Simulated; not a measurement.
# GaH3OSSi: a spread of methods and bases

How do the results and run time of GaH3OSSi respond when the settings are drawn wide?

Method: the settings change from run to run; program: unnamed code, Gaussian basis.

**1. The relaxed structure**

The geometry comes from an earlier relaxation with PBE0-D4 in a triple-zeta def2 set; it is a stationary point, not always the lowest conformer.

SMILES `[O]1[SiH2][S][GaH]1`, 7 atoms, charge 0, spin multiplicity 1.

Atoms are counted from 1 here; the program's logs count them from 0.

Bond lengths: O1–Si2 1.647 Å, O1–Ga4 1.828 Å, Si2–S3 2.170 Å, Si2–H5 1.484 Å, Si2–H6 1.484 Å, S3–Ga4 2.204 Å, Ga4–H7 1.539 Å. Angles: Si2–O1–Ga4 96.9°, O1–Si2–S3 98.2°, O1–Si2–H5 113.0°, O1–Si2–H6 113.0°, S3–Si2–H5 111.3°, S3–Si2–H6 111.3°, H5–Si2–H6 109.6°, Si2–S3–Ga4 73.1°, O1–Ga4–S3 91.7°, O1–Ga4–H7 128.0°, S3–Ga4–H7 140.3°.

**2. CAM-B3LYP/aug-cc-pVDZ**

This run has charge +1, multiplicity 2, D3(BJ) dispersion.

Contents of in.yaml:

```yaml
crystal:
  periodic: [false, false, false]
  atoms:
    - {symbol: O, position_ang: [-1.130076, 0.213973, -0.251151]}
    - {symbol: Si, position_ang: [0.036739, 0.693285, 0.807978]}
    - {symbol: S, position_ang: [1.651031, -0.561973, 0.081262]}
    - {symbol: Ga, position_ang: [-0.108911, -0.987606, -1.176044]}
    - {symbol: H, position_ang: [0.376272, 2.132445, 0.684635]}
    - {symbol: H, position_ang: [-0.296572, 0.378619, 2.219211]}
    - {symbol: H, position_ang: [-0.528472, -1.868733, -2.365881]}
basis:
  gaussian: {orbitals: aug-cc-pVDZ}
total_charge: 1
magnetization: {spin_polarized: true, initial_magnetization: 1}
hamiltonian: {xc: {name: CAM-B3LYP}, dispersion: d3bj}
```

Run with:

```bash
dft run in.yaml --threads 2 --pin off --events-out ev --progress --plain --max-ram 4352MiB
```

Output:

```text
Functional definition: CAM-B3LYP
  name "CAM-B3LYP"
  cite "Yanai, Tew & Handy, Chem. Phys. Lett. 393, 51 (2004) doi:10.1016/j.cplett.2004.06.011"
  cite "Iikura, Tsuneda, Yanai & Hirao, J. Chem. Phys. 115, 3540 (2001) doi:10.1063/1.1383587"
  cite "Becke, Phys. Rev. A 38, 3098 (1988) doi:10.1103/PhysRevA.38.3098"
  cite "Lee, Yang & Parr, Phys. Rev. B 37, 785 (1988) doi:10.1103/PhysRevB.37.785"
  cite "Vosko, Wilk & Nusair, Can. J. Phys. 58, 1200 (1980) doi:10.1139/p80-159"
  parameter alpha = 0.19
  parameter beta = 0.46
  parameter omega = 0.33/bohr
  parameter ac = 0.81
  # Exact exchange under (alpha + beta erf(omega r))/r, Becke's under what is left of 1/r.
  exchange = (1 - alpha - beta)*b88_x + beta*b88_x_sr(omega) + alpha*exact_x + beta*exact_x_lr(omega)
  correlation = (1 - ac)*vwn5_c + ac*lyp_c
1438 factors; integrals over basis functions are off by at most 5.9e-4 eV
561 factors; integrals over basis functions are off by at most 1.5e-5 eV
mean field evaluation 1: about -73168.1409 eV, gradient 6.1e1 eV
mean field evaluation 2: about -73078.3426 eV, gradient 1.3e2 eV
mean field evaluation 4: about -73181.9302 eV, gradient 7.9e0 eV
mean field evaluation 8: about -73182.3837 eV, gradient 2.8e-1 eV
mean field evaluation 16: about -73182.3897 eV, gradient 3.1e-3 eV
mean field evaluation 32: about -73181.5362 eV, gradient 3.9e0 eV
mean field -73182.38971010 eV, -2689.4032170408 hartree, gradient 4.8e-5 eV, S^2 0.754316; 6 other end points of the search recorded, 0 dependent functions left out
reference -73182.38985615 eV, -2689.4032224079 hartree; 36, 35 occupied and 104, 105 virtual orbitals, 1438 factors
Total energy: -73182.56142603 eV, -2689.4095274848 hartree
```

It took 20 s on 2 threads of Arm Neoverse V1, shared host; peak memory 0.76 GiB.

⟨S²⟩ 0.754.

**3. SPW92/def2-SVPD**

This run has atoms shaken by 0.03 Å.

Contents of in.yaml:

```yaml
crystal:
  periodic: [false, false, false]
  atoms:
    - {symbol: O, position_ang: [-1.114164, 0.180083, -0.226301]}
    - {symbol: Si, position_ang: [-0.011856, 0.670572, 0.820289]}
    - {symbol: S, position_ang: [1.642369, -0.534866, 0.096873]}
    - {symbol: Ga, position_ang: [-0.088801, -1.028620, -1.174566]}
    - {symbol: H, position_ang: [0.370693, 2.094149, 0.709293]}
    - {symbol: H, position_ang: [-0.303092, 0.365271, 2.264319]}
    - {symbol: H, position_ang: [-0.501488, -1.948518, -2.406750]}
basis:
  gaussian: {orbitals: def2-SVPD}
hamiltonian: {xc: {name: SPW92}}
```

Same command.

Output:

```text
Functional definition: SPW92
  name "SPW92"
  cite "Dirac, Proc. Camb. Phil. Soc. 26, 376 (1930) doi:10.1017/S0305004100016108"
  cite "Slater, Phys. Rev. 81, 385 (1951) doi:10.1103/PhysRev.81.385"
  cite "Perdew & Wang, Phys. Rev. B 45, 13244 (1992) doi:10.1103/PhysRevB.45.13244"
  exchange = slater_x
  correlation = pw_c
1290 factors; their error is unknown
mean field evaluation 1: about -73000.4319 eV, gradient 7.4e1 eV
mean field evaluation 2: about -72835.1556 eV, gradient 2.2e2 eV
mean field evaluation 4: about -73007.8483 eV, gradient 2.8e1 eV
mean field evaluation 8: about -73009.8156 eV, gradient 2.8e-1 eV
mean field evaluation 16: about -73009.7836 eV, gradient 8.3e-5 eV
mean field -73009.78358032 eV, -2683.0600587680 hartree, gradient 8.3e-5 eV, S^2 0.000000; 0 other end points of the search recorded, 0 dependent functions left out
reference -73009.78362953 eV, -2683.0600605763 hartree; 36, 36 occupied and 100, 100 virtual orbitals, 1290 factors
Total energy: -73009.78362953 eV, -2683.0600605763 hartree
```

Run time: 1.4 s. Hardware: 2 threads of Arm Neoverse V1, shared host.

**4. RPBE/def2-mTZVPP**

Set apart from the defaults: D4 dispersion.

Contents of in.yaml:

```yaml
crystal:
  periodic: [false, false, false]
  atoms:
    - {symbol: O, position_ang: [-1.130076, 0.213973, -0.251151]}
    - {symbol: Si, position_ang: [0.036739, 0.693285, 0.807978]}
    - {symbol: S, position_ang: [1.651031, -0.561973, 0.081262]}
    - {symbol: Ga, position_ang: [-0.108911, -0.987606, -1.176044]}
    - {symbol: H, position_ang: [0.376272, 2.132445, 0.684635]}
    - {symbol: H, position_ang: [-0.296572, 0.378619, 2.219211]}
    - {symbol: H, position_ang: [-0.528472, -1.868733, -2.365881]}
basis:
  gaussian: {orbitals: def2-mTZVPP}
hamiltonian: {xc: {name: RPBE}, dispersion: d4}
output: {forces: true}
```

The command is unchanged.

Output, cut to the lines that bear on the results:

```text
Functional definition: RPBE
  name "RPBE"
  cite "Hammer, Hansen & Nørskov, Phys. Rev. B 59, 7413 (1999) doi:10.1103/PhysRevB.59.7413"
  cite "Perdew, Burke & Ernzerhof, Phys. Rev. Lett. 77, 3865 (1996) doi:10.1103/PhysRevLett.77.3865"
[...]
1192 factors; their error is unknown
[...]
mean field -73186.91016123 eV, -2689.5693405557 hartree, gradient 6.6e-5 eV, S^2 0.000000; 0 other end points of the search recorded, 0 dependent functions left out
[...]
reference -73186.91020268 eV, -2689.5693420791 hartree; 36, 36 occupied and 93, 93 virtual orbitals, 1192 factors
Total energy: -73187.60926379 eV, -2689.5950321008 hartree
Atom 0 at    -1.130076     0.213973    -0.251151 Å, force    -1.099577     0.195901    -0.258490 eV/Å
Atom 1 at     0.036739     0.693285     0.807978 Å, force     0.355488     0.466473     0.689317 eV/Å
Atom 2 at     1.651031    -0.561973     0.081262 Å, force     0.757877    -0.161207     0.147924 eV/Å
Atom 3 at    -0.108911    -0.987606    -1.176044 Å, force     0.040144    -0.525493    -0.582451 eV/Å
Atom 4 at     0.376272     2.132445     0.684635 Å, force     0.041818     0.174505    -0.017915 eV/Å
Atom 5 at    -0.296572     0.378619     2.219211 Å, force    -0.040648    -0.040867     0.170826 eV/Å
Atom 6 at    -0.528472    -1.868733    -2.365881 Å, force    -0.055102    -0.109311    -0.149211 eV/Å
Dipole moment:    -0.071854    -0.156993    -0.210840 e Å
```

It took 2.4 s on 2 threads of Arm Neoverse V1, shared host.

Largest force 1.146 eV/Å, dipole 1.31 D.

**5. r2SCAN/def2-SVP**

Set apart from the defaults: atoms shaken by 0.15 Å, D3(BJ) dispersion, the search for lower states set to off.

Contents of in.yaml:

```yaml
crystal:
  periodic: [false, false, false]
  atoms:
    - {symbol: O, position_ang: [-1.223712, 0.096251, -0.078116]}
    - {symbol: Si, position_ang: [-0.042721, 0.744247, 0.725336]}
    - {symbol: S, position_ang: [1.704310, -0.727406, 0.139026]}
    - {symbol: Ga, position_ang: [-0.300412, -0.788820, -1.212956]}
    - {symbol: H, position_ang: [0.404613, 2.176387, 0.577667]}
    - {symbol: H, position_ang: [-0.233593, 0.505861, 2.466260]}
    - {symbol: H, position_ang: [-0.504468, -1.800734, -2.467033]}
basis:
  gaussian: {orbitals: def2-SVP}
hamiltonian: {xc: {name: r2SCAN}, dispersion: d3bj}
scf: {lower_state_search: off}
```

Launched as before.

Output, cut to the lines that bear on the results:

```text
Warning: the engine holds no damping parameters fitted to this dispersion correction and functional, so the run takes those fitted to r2scan beside the three-body term, which d3bj leaves out (hamiltonian.dispersion, under Limitations)
Functional definition: r2SCAN
  name "r2SCAN"
  cite "Furness, Kaplan, Ning, Perdew & Sun, J. Phys. Chem. Lett. 11, 8208 (2020) doi:10.1021/acs.jpclett.0c02405"
  cite "Furness, Kaplan, Ning, Perdew & Sun, J. Phys. Chem. Lett. 11, 9248 (2020) doi:10.1021/acs.jpclett.0c03077"
  parent r2scan
[...]
1073 factors; their error is unknown
[...]
mean field -73171.49219983 eV, -2689.0027409248 hartree, gradient 8.4e-6 eV, S^2 0.000000; 0 other end points of the search recorded, 0 dependent functions left out
reference -73171.49221112 eV, -2689.0027413400 hartree; 36, 36 occupied and 61, 61 virtual orbitals, 1073 factors
Total energy: -73171.54068335 eV, -2689.0045226616 hartree
Checks for a lower state left out: stability, starts, cluster_reference, orbital_swaps, neighbouring_geometries, increment
```

Wall time 2.2 s (2 threads of Arm Neoverse V1, shared host).

**6. SVWN5/x2c-TZVPPall**

Options: finite nuclei.

Contents of in.yaml:

```yaml
crystal:
  periodic: [false, false, false]
  atoms:
    - {symbol: O, position_ang: [-1.130076, 0.213973, -0.251151]}
    - {symbol: Si, position_ang: [0.036739, 0.693285, 0.807978]}
    - {symbol: S, position_ang: [1.651031, -0.561973, 0.081262]}
    - {symbol: Ga, position_ang: [-0.108911, -0.987606, -1.176044]}
    - {symbol: H, position_ang: [0.376272, 2.132445, 0.684635]}
    - {symbol: H, position_ang: [-0.296572, 0.378619, 2.219211]}
    - {symbol: H, position_ang: [-0.528472, -1.868733, -2.365881]}
basis:
  gaussian: {orbitals: x2c-TZVPPall, nuclear_model: gaussian}
hamiltonian: {xc: {name: SVWN5}}
```

Same command.

Output:

```text
Functional definition: SVWN5
  name "SVWN5"
  cite "Dirac, Proc. Camb. Phil. Soc. 26, 376 (1930) doi:10.1017/S0305004100016108"
  cite "Slater, Phys. Rev. 81, 385 (1951) doi:10.1103/PhysRev.81.385"
  cite "Vosko, Wilk & Nusair, Can. J. Phys. 58, 1200 (1980) doi:10.1139/p80-159"
  exchange = slater_x
  correlation = vwn5_c
1284 factors; their error is unknown
mean field evaluation 1: about -73577.8027 eV, gradient 7.9e1 eV
mean field evaluation 2: about -73409.2619 eV, gradient 2.3e2 eV
mean field evaluation 4: about -73585.6122 eV, gradient 3.0e1 eV
mean field evaluation 8: about -73587.3625 eV, gradient 4.0e-1 eV
mean field evaluation 16: about -73587.3321 eV, gradient 3.7e-4 eV
mean field -73587.33210355 eV, -2704.2845755205 hartree, gradient 3.3e-5 eV, S^2 0.000000; 0 other end points of the search recorded, 0 dependent functions left out
reference -73587.33214085 eV, -2704.2845768909 hartree; 36, 36 occupied and 169, 169 virtual orbitals, 1284 factors
Total energy: -73587.33214085 eV, -2704.2845768909 hartree
Relativity: scalar
```

Run time: 2.2 s. Hardware: 2 threads of Arm Neoverse V1, shared host; peak memory 0.27 GiB.

**7. r2SCAN/aug-pcseg-2**

This run has charge +1, multiplicity 2, atoms shaken by 0.03 Å, D3(BJ) with three-body dispersion.

Contents of in.yaml:

```yaml
crystal:
  periodic: [false, false, false]
  atoms:
    - {symbol: O, position_ang: [-1.114038, 0.170012, -0.276687]}
    - {symbol: Si, position_ang: [0.010541, 0.635117, 0.829354]}
    - {symbol: S, position_ang: [1.638154, -0.533815, 0.082527]}
    - {symbol: Ga, position_ang: [-0.123201, -0.951698, -1.196976]}
    - {symbol: H, position_ang: [0.303865, 2.121994, 0.692945]}
    - {symbol: H, position_ang: [-0.365112, 0.408712, 2.195560]}
    - {symbol: H, position_ang: [-0.495507, -1.847392, -2.361637]}
basis:
  gaussian: {orbitals: aug-pcseg-2}
total_charge: 1
magnetization: {spin_polarized: true, initial_magnetization: 1}
hamiltonian: {xc: {name: r2SCAN}, dispersion: d3bjatm}
```

Launched as before.

Output, cut to the lines that bear on the results:

```text
Functional definition: r2SCAN
  name "r2SCAN"
  cite "Furness, Kaplan, Ning, Perdew & Sun, J. Phys. Chem. Lett. 11, 8208 (2020) doi:10.1021/acs.jpclett.0c02405"
  cite "Furness, Kaplan, Ning, Perdew & Sun, J. Phys. Chem. Lett. 11, 9248 (2020) doi:10.1021/acs.jpclett.0c03077"
  parent r2scan
[...]
1482 factors; their error is unknown
[...]
mean field -73180.56809782 eV, -2689.3362740244 hartree, gradient 1.7e-5 eV, S^2 0.758205; 7 other end points of the search recorded, 0 dependent functions left out
reference -73180.56812534 eV, -2689.3362750357 hartree; 36, 35 occupied and 238, 239 virtual orbitals, 1482 factors
Total energy: -73180.61617427 eV, -2689.3380408010 hartree
```

It took 71 s on 2 threads of Arm Neoverse V1, shared host; peak memory 0.74 GiB.

⟨S²⟩ 0.758.

**8. B3LYP/cc-pVDZ**

This run has multiplicity 3.

Contents of in.yaml:

```yaml
crystal:
  periodic: [false, false, false]
  atoms:
    - {symbol: O, position_ang: [-1.130076, 0.213973, -0.251151]}
    - {symbol: Si, position_ang: [0.036739, 0.693285, 0.807978]}
    - {symbol: S, position_ang: [1.651031, -0.561973, 0.081262]}
    - {symbol: Ga, position_ang: [-0.108911, -0.987606, -1.176044]}
    - {symbol: H, position_ang: [0.376272, 2.132445, 0.684635]}
    - {symbol: H, position_ang: [-0.296572, 0.378619, 2.219211]}
    - {symbol: H, position_ang: [-0.528472, -1.868733, -2.365881]}
basis:
  gaussian: {orbitals: cc-pVDZ}
magnetization: {spin_polarized: true, initial_magnetization: 2}
hamiltonian: {xc: {name: B3LYP}}
```

Same command.

Output, cut to the lines that bear on the results:

```text
Functional definition: B3LYP
  name "B3LYP"
  cite "Stephens, Devlin, Chabalowski & Frisch, J. Phys. Chem. 98, 11623 (1994) doi:10.1021/j100096a001"
  cite "Becke, Phys. Rev. A 38, 3098 (1988) doi:10.1103/PhysRevA.38.3098"
  cite "Lee, Yang & Parr, Phys. Rev. B 37, 785 (1988) doi:10.1103/PhysRevB.37.785"
  cite "Vosko, Wilk & Nusair, Can. J. Phys. 58, 1200 (1980) doi:10.1139/p80-159"
[...]
954 factors; integrals over basis functions are off by at most 9.9e-4 eV
[...]
mean field -73186.21956162 eV, -2689.5439614882 hartree, gradient 2.5e-5 eV, S^2 2.007663; 8 other end points of the search recorded, 0 dependent functions left out
reference -73186.21982162 eV, -2689.5439710429 hartree; 37, 35 occupied and 55, 57 virtual orbitals, 954 factors
Total energy: -73186.21982162 eV, -2689.5439710429 hartree
```

Run time: 15 s. Hardware: 2 threads of Arm Neoverse V1, shared host; peak memory 0.32 GiB.

⟨S²⟩ 2.008.

**9. CAM-B3LYP/def2-TZVPP**

Set apart from the defaults: charge +1, multiplicity 2, the search for lower states set to light.

Edit in.yaml of step 8 so:

```diff
@@ -11,4 +11,7 @@
 basis:
-  gaussian: {orbitals: cc-pVDZ}
-magnetization: {spin_polarized: true, initial_magnetization: 2}
-hamiltonian: {xc: {name: B3LYP}}
+  gaussian: {orbitals: def2-TZVPP}
+total_charge: 1
+magnetization: {spin_polarized: true, initial_magnetization: 1}
+hamiltonian: {xc: {name: CAM-B3LYP}}
+scf: {lower_state_search: light}
+output: {forces: true}
```

Same command.

Output, cut to the lines that bear on the results:

```text
Functional definition: CAM-B3LYP
  name "CAM-B3LYP"
  cite "Yanai, Tew & Handy, Chem. Phys. Lett. 393, 51 (2004) doi:10.1016/j.cplett.2004.06.011"
  cite "Iikura, Tsuneda, Yanai & Hirao, J. Chem. Phys. 115, 3540 (2001) doi:10.1063/1.1383587"
  cite "Becke, Phys. Rev. A 38, 3098 (1988) doi:10.1103/PhysRevA.38.3098"
  cite "Lee, Yang & Parr, Phys. Rev. B 37, 785 (1988) doi:10.1103/PhysRevB.37.785"
  cite "Vosko, Wilk & Nusair, Can. J. Phys. 58, 1200 (1980) doi:10.1139/p80-159"
[...]
  # Exact exchange under (alpha + beta erf(omega r))/r, Becke's under what is left of 1/r.
[...]
1318 factors; their error is unknown
283 factors; integrals over basis functions are off by at most 9.6e-6 eV
[...]
mean field -73184.93475409 eV, -2689.4967456824 hartree, gradient 3.0e-5 eV, S^2 0.754965; 6 other end points of the search recorded, 0 dependent functions left out
[...]
reference -73184.93488532 eV, -2689.4967505050 hartree; 36, 35 occupied and 169, 170 virtual orbitals, 1318 factors
Total energy: -73184.93488532 eV, -2689.4967505050 hartree
Atom 0 at    -1.130076     0.213973    -0.251151 Å, force     1.507155    -0.603389    -0.029207 eV/Å
Atom 1 at     0.036739     0.693285     0.807978 Å, force    -2.043734     1.656342     0.997321 eV/Å
Atom 2 at     1.651031    -0.561973     0.081262 Å, force     2.001569    -0.060275     0.808078 eV/Å
Atom 3 at    -0.108911    -0.987606    -1.176044 Å, force    -2.518334    -0.527144    -1.705265 eV/Å
Atom 4 at     0.376272     2.132445     0.684635 Å, force     0.359242    -0.318104    -0.136425 eV/Å
Atom 5 at    -0.296572     0.378619     2.219211 Å, force     0.384019    -0.254199    -0.192005 eV/Å
Atom 6 at    -0.528472    -1.868733    -2.365881 Å, force     0.310083     0.106770     0.257503 eV/Å
Dipole moment:     0.525255    -0.122196     0.090575 e Å
```

Wall time 30 s (2 threads of Arm Neoverse V1, shared host); peak memory 0.96 GiB.

Largest force 3.087 eV/Å, ⟨S²⟩ 0.755.

**10. r2SCANh/cc-pVTZ-DK**

Edit in.yaml of step 9 so:

```diff
@@ -11,7 +11,4 @@
 basis:
-  gaussian: {orbitals: def2-TZVPP}
-total_charge: 1
-magnetization: {spin_polarized: true, initial_magnetization: 1}
-hamiltonian: {xc: {name: CAM-B3LYP}}
-scf: {lower_state_search: light}
+  gaussian: {orbitals: cc-pVTZ-DK}
+hamiltonian: {xc: {name: r2SCANh}}
 output: {forces: true}
```

Launched as before.

Output, cut to the lines that bear on the results:

```text
Functional definition: r2SCANh
  name "r2SCANh"
  cite "Bursch, Neugebauer, Ehlert & Grimme, J. Chem. Phys. 156, 134105 (2022) doi:10.1063/5.0086040"
  cite "Furness, Kaplan, Ning, Perdew & Sun, J. Phys. Chem. Lett. 11, 8208 (2020) doi:10.1021/acs.jpclett.0c02405"
  cite "Furness, Kaplan, Ning, Perdew & Sun, J. Phys. Chem. Lett. 11, 9248 (2020) doi:10.1021/acs.jpclett.0c03077"
  parent r2scan
[...]
1263 factors; their error is unknown
[...]
mean field -73753.27809200 eV, -2710.3829781136 hartree, gradient 9.1e-6 eV, S^2 0.000000; 0 other end points of the search recorded, 0 dependent functions left out
[...]
reference -73753.27810438 eV, -2710.3829785684 hartree; 36, 36 occupied and 147, 147 virtual orbitals, 1263 factors
Total energy: -73753.27810438 eV, -2710.3829785684 hartree
Relativity: scalar
Atom 0 at    -1.130076     0.213973    -0.251151 Å, force    -0.057588    -0.168313    -0.217729 eV/Å
Atom 1 at     0.036739     0.693285     0.807978 Å, force     0.050832     0.121746     0.161956 eV/Å
Atom 2 at     1.651031    -0.561973     0.081262 Å, force     0.017133    -0.092852    -0.098549 eV/Å
Atom 3 at    -0.108911    -0.987606    -1.176044 Å, force    -0.088972    -0.040662    -0.085098 eV/Å
Atom 4 at     0.376272     2.132445     0.684635 Å, force    -0.006680    -0.017813     0.006731 eV/Å
Atom 5 at    -0.296572     0.378619     2.219211 Å, force     0.004122     0.009915    -0.017197 eV/Å
Atom 6 at    -0.528472    -1.868733    -2.365881 Å, force     0.081153     0.187978     0.249885 eV/Å
Dipole moment:    -0.080806    -0.178401    -0.239226 e Å
```

It took 12 s on 2 threads of Arm Neoverse V1, shared host; peak memory 0.54 GiB.

Largest force 0.323 eV/Å, dipole 1.49 D.

**11. The runs in one table**

```csv
level,charge,multiplicity,geometry,functions,energy (eV),time
CAM-B3LYP/aug-cc-pVDZ,1,2,relaxed,140,-73182.561,20 s
SPW92/def2-SVPD,0,1,shaken,136,-73009.784,1.4 s
RPBE/def2-mTZVPP,0,1,relaxed,129,-73187.609,2.4 s
r2SCAN/def2-SVP,0,1,shaken,97,-73171.541,2.2 s
SVWN5/x2c-TZVPPall,0,1,relaxed,205,-73587.332,2.2 s
r2SCAN/aug-pcseg-2,1,2,shaken,274,-73180.616,71 s
B3LYP/cc-pVDZ,0,3,relaxed,92,-73186.220,15 s
CAM-B3LYP/def2-TZVPP,1,2,relaxed,205,-73184.935,30 s
r2SCANh/cc-pVTZ-DK,0,1,relaxed,183,-73753.278,12 s
```

**12. Summary of results**

| quantity | value |
| --- | --- |
| runs | 9 |
| quickest | SPW92/def2-SVPD, 1.4 s |
| slowest | r2SCAN/aug-pcseg-2, 71 s |
| spread of total energies, same state and geometry | 565.7 eV |
| dipole, same state and geometry | 1.31 to 1.49 D |

In words: r2SCAN/aug-pcseg-2 took 49 times as long as SPW92/def2-SVPD. The jobs differ in tasks and options as well as level. Total energies at one charge and spin differ by 566 eV between levels, so only differences within one level mean anything. Some of these runs are scalar-relativistic and others not, which shifts the totals of all-electron atoms past neon by eV; core potentials, where a basis has them, take the core out of the total altogether. At the PBE0-D4/def2-TZVP geometry and in the same state, runs without warnings or point charges leave forces up to 1.15 eV/Å (RPBE/def2-mTZVPP).
